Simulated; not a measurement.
# GaN: field gradients as cell or settings change, part 3 of 4

More tests of how the quadrupolar parameters of GaN respond to changes of cell, atoms or settings. The cell is an entry of the Crystallography Open Database (COD). Its positions were relaxed in an earlier run. Planned: z stretched by -3 %, ions relaxed; z stretched by -2 %, ions relaxed; z stretched by -1 %, ions relaxed; z stretched by +1 %, ions relaxed.

DFT, PBE, plane-wave PAW, default files, scalar-relativistic, frozen cores. The steps go on from the part before.

### 4 Z stretched by -1 %, ions relaxed

File input.yaml:

```yaml
crystal:
  lattice:
    - [3.18, 0.0, 0.0]
    - [-1.59, 2.753960784, 0.0]
    - [0.0, 0.0, 5.11434]
  atoms:
    - { symbol: Ga, position: [0.3333333333, 0.6666666667, 0.0039408785] }
    - { symbol: Ga, position: [0.6666666667, 0.3333333333, 0.5039408785] }
    - { symbol: "N", position: [0.3333333333, 0.6666666667, 0.3810591215] }
    - { symbol: "N", position: [0.6666666667, 0.3333333333, 0.8810591215] }
kpoints:
  mp_grid: { grid: [11, 11, 6] }
scf:
  occupations: { method: fermi_dirac, width: 0.02 }
hamiltonian:
  xc: pbe
  pseudopotentials: { kind: paw, frozen_core: stored }
output:
  forces: true
  stress: true
  populations: true
  efg: { quadrupole_moments_barn: { Ga: 0.107, "N": 0.02044 } }
relax:
  f_tol: 0.02
  max_steps: 60
```

Run with:

```sh
dft run input.yaml --threads 1 --pin off --max-ram 3072MiB --backend cpu --events-out ev --progress --plain --runs-dir out
```

Standard output:

```text
Warning: output.stress: scf.convergence.dr2_threshold = 1e-7 eV (the SCF's general default) is looser than the 4e-10 eV advised for a printed stress (1e-10 eV for each atom of the cell: 4). What an SCF threshold leaves in a stress goes as its square root, and in the free energy as the threshold itself, and one threshold admits the most on a small cell: of the crystals measured, under no hybrid functional and no lock of the moments, on runs that ended without the residual-converged pass, on stresses that held no estimate of that error, the worst erred by over 100 MPa in a component at 1e-7 eV an atom and by under 5 at 1e-10. Every solve of this run answers to scf.convergence.dr2_threshold, and the tensor of one is reported: a single SCF on the reported geometry and on this run's grids (its basis.xc_grid and basis.ecutrho_ratio typed), with scf.convergence.dr2_threshold at 4e-10 eV or tighter, prints it and tightens no other solve. Else set scf.convergence.dr2_threshold to 4e-10 eV or tighter. The threshold is an SCF's pass mark: one that does not reach it within its budget of iterations ends unconverged, or closes short of it on a stop that the run arms, and scf.convergence.dr2_threshold's page says what that costs each kind of run
Warning: RAYON_NUM_THREADS=1 ignored (pool sized by the plan → 1); use --threads N
Engine: dft, x86_64-unknown-linux-gnu
Pseudopotentials: kind: paw
Pseudopotential: Ga, paw, valence charge 13, recommended cutoff 420 eV (normal), Ga.paw
Pseudopotential: N, paw, valence charge 5, recommended cutoff 420 eV (normal), N.paw
Functional definition: PBE
  parameter kappa = 0.804
  parameter beta = 0.06672455060314922
  exchange = pbe_x(kappa = kappa, mu = beta*pi^2/3)
  correlation = pbe_c(beta = beta)
Crystal: 4 atoms, lattice volume = 44.789 Å³
Basis set: ecut = 420 eV, 857 PW (Γ), exchange–correlation on 48×48×72 points (8 copies of the dense FFT grid, shifted against one another)
Bands: 22, of which v1, the nominal top of the filled ones, is band 18 counted from 1 (17 counted from 0)
Symmetry: 12 space group operations
Space group: P63mc (ITA 186), of the structure as read, at distance tolerance 3.6e-5 Å
k-points: 64 of 726 (time reversal used)
Non-local potential: Ga, projectors of the file, l = 0: 2, l = 1: 2, l = 2: 3, l = 3: 1
Non-local potential: N, projectors of the file, l = 0: 2, l = 1: 2, l = 2: 1
PAW form: soft (Blöchl's): semilocal exchange-correlation on the pseudo side does not see the compensation charge
PAW one-centre angular grid: Ga, 590 points (default); XC on 64 Gauss nodes
PAW one-centre angular grid: N, 110 points (default); XC on 64 Gauss nodes
Initial density: superposition of atomic densities (neutral atoms: chi_scale 0, normalization atom), corrected by the library's trained network
Initial wavefunctions: pseudopotential atomic-orbital guess
Functional: x = pbe(κ = 0.804, μ = 0.2195149727645171), c = pbe(β = 0.06672455060314922)
SCF iter   1: F=—  HF=-8335.768166 eV  |F-HF|=—  |Δ(HF+E_count)|=         —  Δρ=8.51e-4  dr2=1.56e-4  ethr=1.77e-3  ⟨swp⟩=5.4  Hψ=5868  notcnv=0
preconditioner: auto → Resta (q_TF=auto, 2.631 Å⁻¹)  ε∞=5.0  [insulator: Δε(μ)=2.056 eV  Ē_g=16.716 eV  σ=0.020 eV  W_gap=1.00  n_scr=22 (ndim 8)  ℏωp=33.3 eV  f_vac=0.008  D(μ)=0.00/eV (n_scr^D=0)  ε∞_Penn≈5.0]
SCF iter   2: F=—  HF=-8335.768813 eV  |F-HF|=—  |Δ(HF+E_count)|=   6.47e-4  Δρ=4.19e-4  dr2=2.58e-5  ethr=4.34e-7  ⟨swp⟩=2.5  Hψ=3206  notcnv=0
SCF iter   3: F=—  HF=-8335.768932 eV  |F-HF|=—  |Δ(HF+E_count)|=   1.20e-4  Δρ=1.83e-4  dr2=6.34e-6  ethr=2.78e-8  ⟨swp⟩=2.7  Hψ=5402  notcnv=0
iter 4 did not close the SCF: its close was put off for the readings that it lacked (scf_convergence_deferred on its scf_iter line)
SCF iter   4: F=-8335.768958 eV  HF=-8335.768956 eV  |F-HF|=2.41e-6  |Δ(HF+E_count)|=   2.35e-5  Δρ=5.56e-5  dr2=9.46e-7  ethr=1.76e-8  ⟨swp⟩=2.0  Hψ=2528  notcnv=0
iter 5 did not close the SCF: its close was put off for the readings that it lacked (scf_convergence_deferred on its scf_iter line)
SCF iter   5: F=-8335.768959 eV  HF=-8335.768958 eV  |F-HF|=2.11e-7  |Δ(HF+E_count)|=   2.63e-6  Δρ=1.81e-5  dr2=1.03e-7  ethr=2.63e-9  ⟨swp⟩=2.0  Hψ=2529  notcnv=0
SCF iter   6: F=-8335.768959 eV  HF=-8335.768959 eV  |F-HF|=2.28e-9  |Δ(HF+E_count)|=   2.32e-7  Δρ=5.69e-6  dr2=1.38e-8  ethr=2.85e-10  ⟨swp⟩=1.0  Hψ=4216  notcnv=0
SCF 1 converged in 6 iterations: F = -8335.768959 eV  dr2 = 1.38e-8
relax step   1: F+E_penalty+E_count = -8335.76895859 eV  Δ(F+E_penalty+E_count) = +0.000e0 eV  max|allowed force component| = 1.235e-1 eV/Å  Δτ_max = 0.0000 Å  (6 SCF iters, dr2 threshold 1.00e-5 eV, accepted)
Initial density: handed on by an earlier stage of this run
Initial wavefunctions: those handed on with the density
iter 1 solved again at ethr=5.73e-8 eV; its pass at ethr=3.10e-3 eV (dr2=2.06e-5 eV) is discarded
SCF iter   1: F=—  HF=-8335.769589 eV  |F-HF|=—  |Δ(HF+E_count)|=         —  Δρ=3.14e-4  dr2=2.10e-5  ethr=5.73e-8  ⟨swp⟩=2.0  Hψ=4576  notcnv=0
preconditioner: auto → Resta (q_TF=auto, 2.631 Å⁻¹)  ε∞=5.0  [insulator: Δε(μ)=2.056 eV  Ē_g=16.719 eV  σ=0.020 eV  W_gap=1.00  n_scr=22 (ndim 8)  ℏωp=33.3 eV  f_vac=0.009  D(μ)=0.00/eV (n_scr^D=0)  ε∞_Penn≈5.0]
SCF iter   2: F=—  HF=-8335.769567 eV  |F-HF|=—  |Δ(HF+E_count)|=   2.18e-5  Δρ=1.59e-4  dr2=5.98e-6  ethr=5.73e-8  ⟨swp⟩=2.0  Hψ=2409  notcnv=0
SCF iter   3: F=-8335.769566 eV  HF=-8335.769566 eV  |F-HF|=6.01e-9  |Δ(HF+E_count)|=   9.52e-7  Δρ=2.00e-5  dr2=1.44e-7  ethr=2.65e-9  ⟨swp⟩=3.0  Hψ=6072  notcnv=0
SCF 2 converged in 3 iterations: F = -8335.769566 eV  dr2 = 1.44e-7
relax step   2: F+E_penalty+E_count = -8335.76956602 eV  Δ(F+E_penalty+E_count) = -6.074e-4 eV  max|allowed force component| = 8.504e-2 eV/Å  Δτ_max = 0.0015 Å  (3 SCF iters, dr2 threshold 9.54e-7 eV, accepted)
SCF iter   1: F=—  HF=-8335.770168 eV  |F-HF|=—  |Δ(HF+E_count)|=         —  Δρ=6.94e-4  dr2=1.05e-4  ethr=2.87e-6  ⟨swp⟩=2.6  Hψ=3898  notcnv=0
preconditioner: auto → Resta (q_TF=auto, 2.631 Å⁻¹)  ε∞=5.0  [insulator: Δε(μ)=2.044 eV  Ē_g=16.721 eV  σ=0.020 eV  W_gap=1.00  n_scr=22 (ndim 8)  ℏωp=33.3 eV  f_vac=0.009  D(μ)=0.00/eV (n_scr^D=0)  ε∞_Penn≈5.0]
SCF iter   2: F=—  HF=-8335.770132 eV  |F-HF|=—  |Δ(HF+E_count)|=   3.59e-5  Δρ=3.52e-4  dr2=3.01e-5  ethr=2.91e-7  ⟨swp⟩=1.0  Hψ=1935  notcnv=0
SCF iter   3: F=—  HF=-8335.770128 eV  |F-HF|=—  |Δ(HF+E_count)|=   4.20e-6  Δρ=4.53e-5  dr2=7.68e-7  ethr=8.36e-8  ⟨swp⟩=2.0  Hψ=2455  notcnv=0
SCF iter   4: F=-8335.770128 eV  HF=-8335.770128 eV  |F-HF|=1.26e-8  |Δ(HF+E_count)|=   1.05e-7  Δρ=7.80e-6  dr2=2.05e-8  ethr=1.26e-9  ⟨swp⟩=4.0  Hψ=5065  notcnv=0
SCF 3 converged in 4 iterations: F = -8335.770128 eV  dr2 = 2.05e-8
relax step   3: F+E_penalty+E_count = -8335.77012775 eV  Δ(F+E_penalty+E_count) = -5.617e-4 eV  max|allowed force component| = 2.423e-3 eV/Å  Δτ_max = 0.0032 Å  (4 SCF iters, dr2 threshold 4.52e-7 eV, accepted)
iter 1 solved again at ethr=5.60e-11 eV; its pass at ethr=3.10e-3 eV (dr2=2.02e-8 eV) is discarded
SCF iter   1: F=—  HF=-8335.770142 eV  |F-HF|=—  |Δ(HF+E_count)|=         —  Δρ=7.74e-6  dr2=2.01e-8  ethr=5.60e-11  ⟨swp⟩=1.0  Hψ=4352  notcnv=0
preconditioner: auto → Resta (q_TF=auto, 2.631 Å⁻¹)  ε∞=5.0  [insulator: Δε(μ)=2.044 eV  Ē_g=16.720 eV  σ=0.020 eV  W_gap=1.00  n_scr=22 (ndim 8)  ℏωp=33.3 eV  f_vac=0.009  D(μ)=0.00/eV (n_scr^D=0)  ε∞_Penn≈5.0]
SCF iter   2: F=-8335.770128 eV  HF=-8335.770128 eV  |F-HF|=5.41e-9  |Δ(HF+E_count)|=   1.43e-5  Δρ=4.14e-6  dr2=7.42e-9  ethr=5.59e-11  ⟨swp⟩=4.0  Hψ=4895  notcnv=0
SCF 4 converged in 2 iterations: F = -8335.770128 eV  dr2 = 7.42e-9
relax step   4: F+E_penalty+E_count = -8335.77012777 eV  Δ(F+E_penalty+E_count) = -1.738e-8 eV  max|allowed force component| = 2.417e-3 eV/Å  Δτ_max = 0.0000 Å  (2 SCF iters, accepted)
NSCF: frozen V_eff on 64 k-points
the band table was solved once a step of the walk had ended and its energy, with any forces and stress, was formed, with the checks that follow a solve (5975 applications of the Hamiltonian). They found nothing against the state; the energy, forces and stress were not computed again (output.eigenvalues in the input reference)
SCF converged after 2 iterations
Free energy (F): -8335.770128 eV
Harris-Foulkes:  -8335.770128 eV  (|F-HF|=5.41e-9)
Internal energy: -8335.770128 eV  (E = F + TS)
E sigma→0 (E₀):  -8335.770128 eV
Fermi energy:    11.037264 eV
--- Per-component energies (eV) ---
  E_band       = -0.329524
  E_kinetic    = 496.273033
  E_local      = -3873.859417  (includes V_loc(G=0)·N_el)
  E_nonlocal   = 948.996041
  E_hartree    = 1786.055630
  E_xc         = -258.288647
  E_vxc        = -269.205623  (∫ρ·V_xc dr)
  E_paw        = -4240.743393  (= ΣΔE_a)
  E_vpaw       = -874.643800  (= ΣTr[D̂ρ^β])
  E_aug_tail   = 0.000083  (compensation charges beyond the density's cutoff)
  E_ewald      = -3194.203459
  E_smearing   = -0.000000  (= −TS)
  E_closure    = -0.000000  (closes the sum)
  Σ components = -8335.770128   (vs F -8335.770128, Δ=0.00e0)
--- Forces (eV/Å), atoms counted from 1 ---
  atom   1  Ga    -0.00000000     0.00000000    -0.00242384
  atom   2  Ga    -0.00000000    -0.00000000    -0.00242384
  atom   3  N      0.00000000     0.00000000     0.00241022
  atom   4  N     -0.00000000    -0.00000000     0.00241022
  max |Σ_I F_I| component: 2.72e-5 eV/Å
--- Stress (GPa, compression-positive) ---
        8.152705       0.000000       0.000000
        0.000000       8.152705       0.000000
        0.000000       0.000000      11.849077
  P = ⅓ Tr σ = 9.3848 GPa (93.848 kbar)
--- PAW observables at the nuclei: V_zz in 10²¹ V/m², potentials from the cell's mean, atoms counted from 1 ---
  atom   1  Ga V_zz =    +0.316794   η = 0.0000   by run symmetry: allowed   C_q = +0.8196 MHz
            electrostatic potential = -4134.976563 V   contact ρ = none
  atom   2  Ga V_zz =    +0.316794   η = 0.0000   by run symmetry: allowed   C_q = +0.8196 MHz
            electrostatic potential = -4134.976563 V   contact ρ = none
  atom   3  N  V_zz =    -0.185359   η = 0.0000   by run symmetry: allowed   C_q = -0.0916 MHz
            electrostatic potential = -518.422822 V   contact ρ = none
  atom   4  N  V_zz =    -0.185359   η = 0.0000   by run symmetry: allowed   C_q = -0.0916 MHz
            electrostatic potential = -518.422822 V   contact ρ = none
--- Band table (eV; the first three rows and the last of 64) ---
  k-point 0: bands = ["-6.1473", "-5.1790", "-3.4976", "-3.4866", "-3.4866", "-3.4206", "-3.4206", "-3.2227", "-3.2227", "-3.1158", "-3.1158", "-1.8141", "2.8750", "8.8857", "8.8857", "9.9770", "9.9770", "10.0112", "12.0555", "14.2450", "19.4054", "19.9036"]
  k-point 1: bands = ["-6.0623", "-5.2116", "-3.4854", "-3.4854", "-3.4763", "-3.4279", "-3.4279", "-3.2126", "-3.2126", "-3.1204", "-3.1204", "-2.1173", "3.4075", "8.9556", "8.9556", "9.2160", "9.9004", "9.9004", "12.7216", "14.3100", "19.2009", "19.9316"]
  k-point 2: bands = ["-5.8349", "-5.3281", "-3.4793", "-3.4793", "-3.4458", "-3.4458", "-3.3852", "-3.1876", "-3.1876", "-3.1346", "-3.1346", "-2.6926", "4.6642", "7.7819", "9.1484", "9.1484", "9.6944", "9.6944", "13.7046", "14.4308", "18.7745", "19.2222"]
  k-point 63: bands = ["-5.0035", "-5.0035", "-3.3727", "-3.3727", "-3.3379", "-3.3379", "-3.2041", "-3.2041", "-3.1668", "-3.1668", "-1.4674", "-1.4674", "3.6951", "3.6951", "5.8626", "5.8626", "8.5381", "8.5381", "16.3789", "16.3789", "17.6973", "17.6973"]
--- Relaxed structure (4 steps of the walk, 4 accepted, 0 SCFs on fresh bases) ---
  F+E_penalty+E_count = -8335.77012777 eV   max|allowed force component| = 2.417e-3 eV/Å
  atoms:
    - { symbol: Ga, position: [0.3333333333333333, 0.6666666666666666, 0.0030256365873351327] }
    - { symbol: Ga, position: [0.6666666666666665, 0.3333333333333333, 0.5030256365873352] }
    - { symbol: N, position: [0.3333333333333333, 0.6666666666666666, 0.3819743634126649] }
    - { symbol: N, position: [0.6666666666666665, 0.3333333333333333, 0.8819743634126651] }
--- Löwdin populations: 4 sites ---
  site symbol       q [e]
     0     Ga     12.2203
     1     Ga     12.2203
     2      N      5.7424
     3      N      5.7424
  spilling = 0.002070 (of n_electrons = 36.000000)
```

Run time: 39 s. Hardware: 1 thread of Intel Xeon at 2.50GHz (Skylake/Cascade Lake), shared host; peak memory 0.41 GiB.

The steps of the relaxation:

| step | energy change (eV) | largest force component (eV/Å) |
| --- | --- | --- |
| 1 | 0.0000 | 0.124 |
| 2 | -0.0006 | 0.085 |
| 3 | -0.0012 | 0.002 |
| 4 | -0.0012 | 0.002 |


The run ends with gap on the mesh 2.04 eV, largest force 0.002 eV/Å, pressure 9.4 GPa.

What changed since step 2 (V_zz in 10²¹ V/m²):

| site | atoms | V_zz, step 2 | V_zz, step 4 | η, step 2 | η, step 4 |
| --- | --- | --- | --- | --- | --- |
| Ga | 1, 2 | 0.28 | 0.32 | 0.00 | 0.00 |
| N | 3, 4 | -0.62 | -0.19 | 0.00 | 0.00 |

The sizes of the gradients above 0.15 moved by 70 % at N (-0.62 to -0.19). With rigid cores the core electrons don't respond to the crystal's field.

(Continued in part 4 of 4.)
